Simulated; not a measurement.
# MoIr3: further runs on a relaxed guess, part 2 of 4

This session takes a relaxed cell of MoIr3 and sets out to compute bands, density of states and charges, tighten the relaxation, compute its phonons and see how the gap depends on the functional.

DFT PBE, scalar-relativistic, plane waves, PAW. The steps go on from the part before.

### Step 3. Relaxing to 0.001 eV/Å, on the response runs' mesh and smearing

File input.yaml:

```yaml
crystal:
  lattice:
    - [5.5367110848, 0.0, 0.0]
    - [-2.7683555424, 4.7949324529, 0.0]
    - [0.0, 0.0, 4.4130333249]
  atoms:
    - { symbol: Mo, position: [0.3333333333, 0.6666666667, 0.25] }
    - { symbol: Mo, position: [0.6666666667, 0.3333333333, 0.75] }
    - { symbol: Ir, position: [0.8335945306, 0.6671890612, 0.25] }
    - { symbol: Ir, position: [0.1664054694, 0.8335945306, 0.75] }
    - { symbol: Ir, position: [0.3328109388, 0.1664054694, 0.25] }
    - { symbol: Ir, position: [0.1664054694, 0.3328109388, 0.75] }
    - { symbol: Ir, position: [0.8335945306, 0.1664054694, 0.25] }
    - { symbol: Ir, position: [0.6671890612, 0.8335945306, 0.75] }
basis:
  ecutwfc: 420
kpoints:
  mp_grid: { grid: [12, 12, 8] }
hamiltonian:
  xc: pbe
scf:
  occupations: { method: fermi_dirac, width: 0.15 }
output:
  forces: true
  stress: true
  eigenvalues: true
relax:
  adjacent_minimum: "off"
  f_tol: 0.001
  max_steps: 60
  cell: { stress_tol: 0.01 }
```

Launch:

```bash
dft run input.yaml --threads 1 --pin off --max-ram 2560MiB --backend cpu --events-out ev --progress --plain --runs-dir out
```

Output:

```text
Warning: RAYON_NUM_THREADS=1 ignored (pool sized by the plan → 1); use --threads N
band count auto-derived: 81 (N_el = 130.0; filled up to band 65; 78 by the electrons, moments and atoms)
Engine: dft, x86_64-unknown-linux-gnu
Pseudopotentials: kind: paw
Pseudopotential: Mo, paw, valence charge 14, recommended cutoff 420 eV (normal), Mo.paw
Pseudopotential: Ir, paw, valence charge 17, recommended cutoff 420 eV (normal), Ir.paw
Functional definition: PBE
  parameter kappa = 0.804
  parameter beta = 0.06672455060314922
  exchange = pbe_x(kappa = kappa, mu = beta*pi^2/3)
  correlation = pbe_c(beta = beta)
Crystal: 8 atoms, lattice volume = 117.158 Å³
Basis set: ecut = 420 eV, 2307 PW (Γ), exchange–correlation on 80×80×60 points (8 copies of the dense FFT grid, shifted against one another)
Bands: 81, of which v1, the nominal top of the filled ones, is band 65 counted from 1 (64 counted from 0)
Symmetry: 24 space group operations
Space group: P63/mmc (ITA 194), of the structure as read, at distance tolerance 4.9e-5 Å
k-points: 95 of 1152
Non-local potential: Mo, projectors of the file, l = 0: 3, l = 1: 2, l = 2: 2, l = 3: 1
Non-local potential: Ir, projectors of the file, l = 0: 3, l = 1: 2, l = 2: 2, l = 3: 1
PAW form: soft (Blöchl's): semilocal exchange-correlation on the pseudo side does not see the compensation charge
PAW one-centre angular grid: Mo, 590 points (default); XC on 64 Gauss nodes
PAW one-centre angular grid: Ir, 590 points (default); XC on 64 Gauss nodes
Initial density: superposition of atomic densities (neutral atoms: chi_scale 0, normalization atom), corrected by the library's trained network
Initial wavefunctions: pseudopotential atomic-orbital guess
Functional: x = pbe(κ = 0.804, μ = 0.2195149727645171), c = pbe(β = 0.06672455060314922)
SCF iter   1: F=—  HF=-81526.802895 eV  |F-HF|=—  |Δ(HF+E_count)|=         —  Δρ=7.68e-3  dr2=2.18e-2  ethr=1.77e-3  ⟨swp⟩=5.1  Hψ=25098  notcnv=0  defer=24
preconditioner: auto → Kerker (q_TF=auto, 2.776 Å⁻¹)  [metal: Δε(μ)=0.011 eV  Ē_g=6.694 eV  σ=0.150 eV  W_gap=0.02  n_scr=44 (ndim 8)  ℏωp=27.9 eV  f_vac=0.000  D(μ)=5.08/eV (n_scr^D=44)]
SCF iter   2: F=—  HF=-81526.818818 eV  |F-HF|=—  |Δ(HF+E_count)|=   1.59e-2  Δρ=4.49e-3  dr2=7.61e-3  ethr=1.67e-5  ⟨swp⟩=2.0  Hψ=11100  notcnv=0  defer=24
SCF iter   3: F=—  HF=-81526.824312 eV  |F-HF|=—  |Δ(HF+E_count)|=   5.49e-3  Δρ=3.97e-4  dr2=1.22e-4  ethr=5.85e-6  ⟨swp⟩=2.0  Hψ=10655  notcnv=0  defer=24
SCF iter   4: F=—  HF=-81526.824324 eV  |F-HF|=—  |Δ(HF+E_count)|=   1.24e-5  Δρ=1.04e-4  dr2=1.17e-5  ethr=9.37e-8  ⟨swp⟩=2.3  Hψ=11361  notcnv=0  defer=24
SCF iter   5: F=—  HF=-81526.824367 eV  |F-HF|=—  |Δ(HF+E_count)|=   4.27e-5  Δρ=2.60e-5  dr2=9.07e-7  ethr=8.98e-9  ⟨swp⟩=2.3  Hψ=10685  notcnv=0  defer=24
SCF iter   6: F=-81526.824367 eV  HF=-81526.824367 eV  |F-HF|=6.42e-9  |Δ(HF+E_count)|=   1.48e-7  Δρ=4.09e-6  dr2=1.90e-8  ethr=7.69e-11  ⟨swp⟩=5.8  Hψ=25332  notcnv=0
the search or the solves at the SCF's close seem to have found levels that the self-consistency loop had missed (the run counts 1). By its estimate they hold under 1e-12 electrons; where the run keeps them, the occupations were computed again with them
SCF 1 converged in 6 iterations: F = -81526.824367 eV  dr2 = 1.90e-8
relax step   1: F+E_penalty+E_count = -81526.82436672 eV  Δ(F+E_penalty+E_count) = +0.000e0 eV  max|allowed force component| = 6.390e-3 eV/Å  Δτ_max = 0.0000 Å  P = +0.389 GPa  Ω = 117.158 Å³  (6 SCF iters, dr2 threshold 1.00e-7 eV, accepted)
Crystal: 8 atoms, lattice volume = 117.580 Å³
Initial density: handed on by an earlier stage of this run
Initial wavefunctions: those handed on with the density
iter 1 solved again at ethr=4.98e-8 eV; its pass at ethr=3.10e-3 eV (dr2=6.47e-5 eV) is discarded
SCF iter   1: F=—  HF=-81526.823544 eV  |F-HF|=—  |Δ(HF+E_count)|=         —  Δρ=2.76e-4  dr2=7.57e-5  ethr=4.98e-8  ⟨swp⟩=3.0  Hψ=32483  notcnv=0
preconditioner: auto → Kerker (q_TF=auto, 2.774 Å⁻¹)  [metal: Δε(μ)=0.004 eV  Ē_g=6.661 eV  σ=0.150 eV  W_gap=0.01  n_scr=44 (ndim 8)  ℏωp=27.8 eV  f_vac=0.000  D(μ)=5.14/eV (n_scr^D=44)]
SCF iter   2: F=—  HF=-81526.823575 eV  |F-HF|=—  |Δ(HF+E_count)|=   3.11e-5  Δρ=1.51e-4  dr2=1.94e-5  ethr=4.98e-8  ⟨swp⟩=1.0  Hψ=7695  notcnv=0
iter 3 did not close the SCF: its close was put off for the readings that it lacked (scf_convergence_deferred on its scf_iter line)
SCF iter   3: F=-81526.823573 eV  HF=-81526.823574 eV  |F-HF|=3.17e-7  |Δ(HF+E_count)|=   1.20e-6  Δρ=2.40e-5  dr2=6.57e-7  ethr=1.50e-8  ⟨swp⟩=2.4  Hψ=10776  notcnv=0
iter 4 did not close the SCF: its close was put off for the readings that it lacked (scf_convergence_deferred on its scf_iter line)
SCF iter   4: F=-81526.823573 eV  HF=-81526.823573 eV  |F-HF|=5.57e-9  |Δ(HF+E_count)|=   7.72e-8  Δρ=3.18e-6  dr2=1.25e-8  ethr=5.05e-10  ⟨swp⟩=2.2  Hψ=10748  notcnv=0
iter 5 did not close the SCF: its close was put off for the readings that it lacked (scf_convergence_deferred on its scf_iter line)
SCF iter   5: F=-81526.823573 eV  HF=-81526.823573 eV  |F-HF|=2.91e-10  |Δ(HF+E_count)|=   1.73e-9  Δρ=7.76e-7  dr2=8.13e-10  ethr=9.62e-12  ⟨swp⟩=2.1  Hψ=10625  notcnv=0
SCF iter   6: F=-81526.823573 eV  HF=-81526.823573 eV  |F-HF|=1.46e-11  |Δ(HF+E_count)|=  1.46e-10  Δρ=1.43e-7  dr2=3.98e-11  ethr=1.00e-12  ⟨swp⟩=1.0  Hψ=17803  notcnv=0
SCF 2 converged in 6 iterations: F = -81526.823573 eV  dr2 = 3.98e-11
relax step   2: F+E_penalty+E_count = -81526.82357346 eV  Δ(F+E_penalty+E_count) = +7.933e-4 eV  max|allowed force component| = 7.994e-3 eV/Å  Δτ_max = 0.0005 Å  P = -0.824 GPa  Ω = 117.580 Å³  energy of the carried Pulay correction = -1.914e-4 eV  (6 SCF iters, dr2 threshold 8.00e-7 eV, rejected (line search))
Crystal: 8 atoms, lattice volume = 117.293 Å³
iter 1 solved again at ethr=2.38e-8 eV; its pass at ethr=3.10e-3 eV (dr2=3.09e-5 eV) is discarded
SCF iter   1: F=—  HF=-81526.824479 eV  |F-HF|=—  |Δ(HF+E_count)|=         —  Δρ=1.79e-4  dr2=3.32e-5  ethr=2.38e-8  ⟨swp⟩=3.0  Hψ=32073  notcnv=0
preconditioner: auto → Kerker (q_TF=auto, 2.775 Å⁻¹)  [metal: Δε(μ)=0.006 eV  Ē_g=6.683 eV  σ=0.150 eV  W_gap=0.01  n_scr=44 (ndim 8)  ℏωp=27.9 eV  f_vac=0.000  D(μ)=5.11/eV (n_scr^D=44)]
SCF iter   2: F=—  HF=-81526.824519 eV  |F-HF|=—  |Δ(HF+E_count)|=   4.02e-5  Δρ=9.78e-5  dr2=8.40e-6  ethr=2.38e-8  ⟨swp⟩=1.0  Hψ=7695  notcnv=0
SCF iter   3: F=—  HF=-81526.824511 eV  |F-HF|=—  |Δ(HF+E_count)|=   8.28e-6  Δρ=1.58e-5  dr2=2.89e-7  ethr=6.46e-9  ⟨swp⟩=2.5  Hψ=10777  notcnv=0
SCF iter   4: F=—  HF=-81526.824511 eV  |F-HF|=—  |Δ(HF+E_count)|=   3.46e-8  Δρ=2.20e-6  dr2=6.57e-9  ethr=2.23e-10  ⟨swp⟩=2.1  Hψ=10494  notcnv=0
SCF iter   5: F=—  HF=-81526.824511 eV  |F-HF|=—  |Δ(HF+E_count)|=  9.46e-10  Δρ=5.57e-7  dr2=4.53e-10  ethr=5.05e-12  ⟨swp⟩=2.0  Hψ=10646  notcnv=0
SCF iter   6: F=—  HF=-81526.824511 eV  |F-HF|=—  |Δ(HF+E_count)|=  1.02e-10  Δρ=1.04e-7  dr2=2.09e-11  ethr=1.00e-12  ⟨swp⟩=1.1  Hψ=7704  notcnv=0
SCF iter   7: F=-81526.824511 eV  HF=-81526.824511 eV  |F-HF|=4.37e-11  |Δ(HF+E_count)|=  1.46e-11  Δρ=2.11e-8  dr2=7.75e-13  ethr=1.00e-12  ⟨swp⟩=5.0  Hψ=29522  notcnv=0
SCF 3 converged in 7 iterations: F = -81526.824511 eV  dr2 = 7.75e-13
relax step   3: F+E_penalty+E_count = -81526.82451054 eV  Δ(F+E_penalty+E_count) = -1.438e-4 eV  max|allowed force component| = 1.956e-4 eV/Å  Δτ_max = 0.0002 Å  P = -0.004 GPa  Ω = 117.293 Å³  energy of the carried Pulay correction = -6.121e-5 eV  (7 SCF iters, accepted)
Initial wavefunctions: pseudopotential atomic-orbital guess (no wavefunctions were taken with the density)
iter 1 solved again at ethr=4.97e-8 eV; its pass at ethr=3.10e-3 eV (dr2=6.46e-5 eV) is discarded
SCF iter   1: F=—  HF=-81526.824531 eV  |F-HF|=—  |Δ(HF+E_count)|=         —  Δρ=4.78e-5  dr2=5.75e-8  ethr=4.97e-8  ⟨swp⟩=3.4  Hψ=43312  notcnv=0
preconditioner: auto → Kerker (q_TF=auto, 2.775 Å⁻¹)  [metal: Δε(μ)=0.005 eV  Ē_g=6.683 eV  σ=0.150 eV  W_gap=0.01  n_scr=44 (ndim 8)  ℏωp=27.9 eV  f_vac=0.000  D(μ)=5.11/eV (n_scr^D=44)]
SCF iter   2: F=—  HF=-81526.824569 eV  |F-HF|=—  |Δ(HF+E_count)|=   3.85e-5  Δρ=2.43e-5  dr2=1.49e-8  ethr=4.42e-11  ⟨swp⟩=2.3  Hψ=13849  notcnv=0
SCF iter   3: F=—  HF=-81526.824571 eV  |F-HF|=—  |Δ(HF+E_count)|=   1.25e-6  Δρ=3.98e-7  dr2=6.73e-11  ethr=1.15e-11  ⟨swp⟩=1.0  Hψ=7695  notcnv=0
SCF iter   4: F=—  HF=-81526.824571 eV  |F-HF|=—  |Δ(HF+E_count)|=  1.75e-10  Δρ=1.28e-7  dr2=1.01e-11  ethr=1.00e-12  ⟨swp⟩=1.0  Hψ=7695  notcnv=0
iter 5 did not close the SCF: its close was put off for the readings that it lacked (scf_convergence_deferred on its scf_iter line)
SCF iter   5: F=-81526.824571 eV  HF=-81526.824571 eV  |F-HF|=2.91e-11  |Δ(HF+E_count)|=  2.91e-11  Δρ=2.21e-8  dr2=3.04e-13  ethr=1.00e-12  ⟨swp⟩=1.0  Hψ=7695  notcnv=0
iter 6 did not close the SCF: its close was put off for the readings that it lacked (scf_convergence_deferred on its scf_iter line)
SCF iter   6: F=-81526.824571 eV  HF=-81526.824571 eV  |F-HF|=2.91e-11  |Δ(HF+E_count)|=  5.82e-11  Δρ=6.67e-9  dr2=2.61e-14  ethr=1.00e-12  ⟨swp⟩=1.0  Hψ=7695  notcnv=0
iter 7 did not close the SCF: its close was put off for the readings that it lacked (scf_convergence_deferred on its scf_iter line)
SCF iter   7: F=-81526.824571 eV  HF=-81526.824571 eV  |F-HF|=1.46e-11  |Δ(HF+E_count)|=  1.46e-11  Δρ=1.01e-9  dr2=6.63e-16  ethr=1.00e-12  ⟨swp⟩=1.0  Hψ=7695  notcnv=0
iter 8 did not close the SCF: its close was put off for the readings that it lacked (scf_convergence_deferred on its scf_iter line)
SCF iter   8: F=-81526.824571 eV  HF=-81526.824571 eV  |F-HF|=5.82e-11  |Δ(HF+E_count)|=  5.82e-11  Δρ=1.88e-10  dr2=2.88e-17  ethr=1.00e-12  ⟨swp⟩=1.0  Hψ=7695  notcnv=0
SCF iter   9: F=-81526.824571 eV  HF=-81526.824571 eV  |F-HF|=2.91e-11  |Δ(HF+E_count)|=  7.28e-11  Δρ=4.19e-11  dr2=1.45e-18  ethr=1.00e-12  ⟨swp⟩=1.3  Hψ=15887  notcnv=0
SCF 4 converged in 9 iterations: F = -81526.824571 eV  dr2 = 1.45e-18
relax step   4: F+E_penalty+E_count = -81526.82457057 eV  Δ(F+E_penalty+E_count) = -6.004e-5 eV  max|allowed force component| = 1.923e-4 eV/Å  Δτ_max = 0.0000 Å  P = -0.004 GPa  Ω = 117.293 Å³  stress off target by 5.92e-3 GPa  SCF on the basis re-selected at this cell (its energy is not comparable with the rows above)  (9 SCF iters)
basis re-selected at this cell: Δ(F+E_penalty+E_count) = -6.004e-5 eV, ΔP = -0.001 GPa vs the last step (what re-selecting the basis moved, of the pressure what is left beyond the Pulay correction that the steps carried, after the strain that the cell walked since its last selection, with what the two solves' SCF thresholds leave and, on support functions, any second-order correction that the steps lacked; it is no measure of the basis error at this ecutwfc). This SCF's stress stands 5.92e-3 GPa from its target on what of the cell is left free (relax.cell.stress_tol is 1.00e-2 GPa) and its largest allowed force component is 1.92e-4 eV/Å (relax.f_tol is 1.00e-3 eV/Å): within both
SCF converged after 9 iterations
Free energy (F): -81526.824571 eV
Harris-Foulkes:  -81526.824571 eV  (|F-HF|=2.91e-11)
Internal energy: -81526.436433 eV  (E = F + TS)
E sigma→0 (E₀):  -81526.630502 eV
Entropy (-TS):   -0.388138 eV (-48.517 meV/atom)
Fermi energy:    24.307200 eV
--- Per-component energies (eV) ---
  E_band       = -675.397037
  E_kinetic    = 4614.678068
  E_local      = -8211.408982  (includes V_loc(G=0)·N_el)
  E_nonlocal   = 717.502058
  E_hartree    = 3070.222917
  E_xc         = -1975.552233
  E_vxc        = -2259.669148  (∫ρ·V_xc dr)
  E_paw        = -61741.282811  (= ΣΔE_a)
  E_vpaw       = -1676.945291  (= ΣTr[D̂ρ^β])
  E_aug_tail   = 0.000423  (compensation charges beyond the density's cutoff)
  E_ewald      = -18000.595873
  E_smearing   = -0.388138  (= −TS)
  E_closure    = -0.000000  (closes the sum)
  Σ components = -81526.824571   (vs F -81526.824571, Δ=0.00e0)
--- Forces (eV/Å), atoms counted from 1 ---
  atom   1  Mo     0.00000000     0.00000000     0.00000000
  atom   2  Mo    -0.00000000    -0.00000000    -0.00000000
  atom   3  Ir    -0.00000000    -0.00019229     0.00000000
  atom   4  Ir     0.00016653    -0.00009614    -0.00000000
  atom   5  Ir     0.00016653     0.00009614     0.00000000
  atom   6  Ir    -0.00000000     0.00019229    -0.00000000
  atom   7  Ir    -0.00016653     0.00009614     0.00000000
  atom   8  Ir    -0.00016653    -0.00009614    -0.00000000
  max |Σ_I F_I| component: 1.62e-17 eV/Å
--- Stress (GPa, compression-positive) ---
       -0.005920       0.000000       0.000000
        0.000000      -0.005920      -0.000000
        0.000000      -0.000000      -0.001127
  P = ⅓ Tr σ = -0.0043 GPa (-0.043 kbar)
--- Band table (eV; the first three rows and the last of 95) ---
  k-point 0: bands = ["-68.4538", "-68.4182", "-68.4182", "-68.4118", "-68.3975", "-68.3975", "-37.3540", "-37.3514", "-25.6021", "-25.5941", "-25.4855", "-25.4235", "-25.4235", "-25.4138", "-25.4138", "-25.3904", "-25.3904", "-25.2682", "-25.1703", "-25.1703", "-25.1015", "-25.1015", "-25.0929", "-25.0865", "-25.0865", "-25.0860", "-11.4313", "-11.4313", "-11.4262", "-11.4165", "-11.4165", "-11.4115", "14.1257", "16.8472", "17.3806", "17.3806", "17.3955", "17.4497", "17.4497", "17.9145", "18.1011", "18.1345", "18.1345", "20.2732", "20.5931", "20.5931", "20.9345", "20.9989", "20.9989", "21.3512", "21.3694", "21.3694", "21.7623", "21.7623", "21.8252", "21.8252", "21.8590", "21.8590", "22.0118", "22.4074", "22.4074", "22.6846", "24.2612", "24.9299", "25.3620", "25.3703", "25.4857", "25.4857", "25.9822", "25.9822", "26.2920", "26.2920", "26.5843", "26.5843", "27.8740", "27.8740", "28.4867", "29.0825", "29.0825", "29.8814", "31.8808"]
  k-point 1: bands = ["-68.4522", "-68.4174", "-68.4174", "-68.4134", "-68.3983", "-68.3983", "-37.3540", "-37.3516", "-25.6016", "-25.5887", "-25.4769", "-25.4769", "-25.4764", "-25.4074", "-25.4074", "-25.3489", "-25.3489", "-25.2613", "-25.1662", "-25.1662", "-25.1080", "-25.1018", "-25.1018", "-25.0930", "-25.0846", "-25.0846", "-11.4302", "-11.4302", "-11.4265", "-11.4165", "-11.4165", "-11.4133", "14.2997", "16.8372", "17.1413", "17.1413", "17.4481", "17.4481", "17.4643", "17.5433", "18.6030", "18.6030", "18.6274", "20.0520", "20.0520", "20.2617", "20.4044", "20.9502", "20.9502", "21.0985", "21.0985", "21.1616", "21.6471", "21.6471", "21.7796", "21.7796", "22.6250", "22.6255", "22.6255", "22.8886", "22.8948", "22.8948", "23.7069", "24.8387", "25.1551", "25.3489", "25.4833", "25.4833", "25.9398", "25.9398", "26.2605", "26.2605", "26.3012", "26.3012", "27.6219", "27.6219", "28.1822", "28.9782", "28.9782", "29.6666", "32.5233"]
  k-point 2: bands = ["-68.4476", "-68.4180", "-68.4151", "-68.4151", "-68.4005", "-68.4005", "-37.3539", "-37.3520", "-25.5997", "-25.5817", "-25.5154", "-25.5154", "-25.4469", "-25.4469", "-25.4419", "-25.2778", "-25.2778", "-25.2418", "-25.1599", "-25.1599", "-25.1515", "-25.1130", "-25.1024", "-25.1024", "-25.0826", "-25.0826", "-11.4272", "-11.4272", "-11.4271", "-11.4178", "-11.4166", "-11.4166", "14.7928", "16.7618", "16.8727", "16.8727", "17.3754", "17.5931", "17.5931", "17.6319", "19.1318", "19.1366", "19.1366", "19.1708", "19.1708", "19.3759", "20.7917", "20.9041", "20.9041", "20.9304", "21.3084", "21.3084", "21.5481", "21.5481", "21.8137", "21.8137", "22.1765", "23.0304", "23.0702", "23.0702", "24.0894", "24.1601", "24.1695", "24.1695", "25.0787", "25.3115", "25.3801", "25.3801", "25.4244", "25.4244", "26.0819", "26.0819", "26.1159", "26.1159", "27.0008", "27.0008", "27.3846", "28.6322", "28.6322", "29.0595", "32.3434"]
  k-point 94: bands = ["-68.4206", "-68.4206", "-68.4201", "-68.4201", "-68.4078", "-68.4078", "-37.3540", "-37.3540", "-25.4874", "-25.4874", "-25.4797", "-25.4797", "-25.4529", "-25.4529", "-25.3083", "-25.3083", "-25.2797", "-25.2797", "-25.2006", "-25.2006", "-25.1978", "-25.1978", "-25.1240", "-25.1240", "-25.1203", "-25.1203", "-11.4435", "-11.4435", "-11.4346", "-11.4346", "-11.4174", "-11.4174", "17.6143", "17.6143", "17.7470", "17.7470", "18.3200", "18.3200", "18.7230", "18.7230", "19.3550", "19.3550", "19.4294", "19.4294", "19.7152", "19.7152", "19.8366", "19.8366", "20.3332", "20.3332", "20.4577", "20.4577", "20.7034", "20.7034", "20.7886", "20.7886", "22.0111", "22.0111", "22.3756", "22.3756", "22.4932", "22.4932", "22.7641", "22.7641", "24.5226", "24.5226", "24.9782", "24.9782", "25.3261", "25.3261", "25.4721", "25.4721", "25.7958", "25.7958", "26.1077", "26.1077", "26.3784", "26.3784", "31.8638", "31.8638", "32.8171"]
--- Relaxed structure (3 steps of the walk, 2 accepted, 1 SCFs on fresh bases) ---
  F+E_penalty+E_count = -81526.82457057 eV   max|allowed force component| = 1.923e-4 eV/Å   (the final SCF, on the basis selected at the relaxed cell)
  cell:  # Å, volume = 117.2927 Å³
    - [5.537770607911337, -1.1622526755514918e-33, -9.822901981044394e-20]
    - [-2.7688853039556687, 4.795850026782012, 4.911450990522197e-20]
    - [-7.82934004058163e-20, 0.0, 4.416420058002715]
  atoms:
    - { symbol: Mo, position: [0.33333333333333326, 0.6666666666666666, 0.25] }
    - { symbol: Mo, position: [0.6666666666666667, 0.3333333333333333, 0.7500000000000001] }
    - { symbol: Ir, position: [0.8335731602867517, 0.6671463205735031, 0.25] }
    - { symbol: Ir, position: [0.16642683971324834, 0.8335731602867514, 0.7500000000000001] }
    - { symbol: Ir, position: [0.3328536794264969, 0.16642683971324845, 0.25] }
    - { symbol: Ir, position: [0.16642683971324845, 0.3328536794264969, 0.7500000000000001] }
    - { symbol: Ir, position: [0.8335731602867515, 0.16642683971324845, 0.25] }
    - { symbol: Ir, position: [0.6671463205735031, 0.8335731602867514, 0.7500000000000001] }
```

It took 3.4 min on 1 thread of Intel Xeon Platinum 8259CL at 2.50GHz (Skylake/Cascade Lake), shared host; peak memory 0.92 GiB.

The steps of the relaxation:

```csv
step,E - E(step 1) (eV/cell),largest force component (eV/Å),pressure (GPa),volume (Å³)
1,0.0000,0.0064,0.39,117.16
2,0.0008,0.0080,-0.82,117.58
3,-0.0001,0.0002,0.00,117.29
4,-0.0002,0.0002,0.00,117.29
```

Step 1 is the start. Step 4 repeats the geometry before it on a plane-wave basis chosen anew for that cell, so its energy need not be comparable with the rows above. Step 2 was tried and not accepted.

|  | before | after | change |
| --- | --- | --- | --- |
| a (Å) | 5.537 | 5.538 | 0.0 % |
| b (Å) | 5.537 | 5.538 | 0.0 % |
| c (Å) | 4.413 | 4.416 | +0.1 % |
| volume (Å³/atom) | 14.64 | 14.66 | +0.1 % |
| shortest distance (Å) | 2.723 | 2.725 | +0.1 % |
| space group (0.01 Å) | P6_3/mmc | P6_3/mmc | same |

The run keeps the 24 symmetry operations of the start, so it could not have lowered the symmetry.

[end of part 2 of 4]
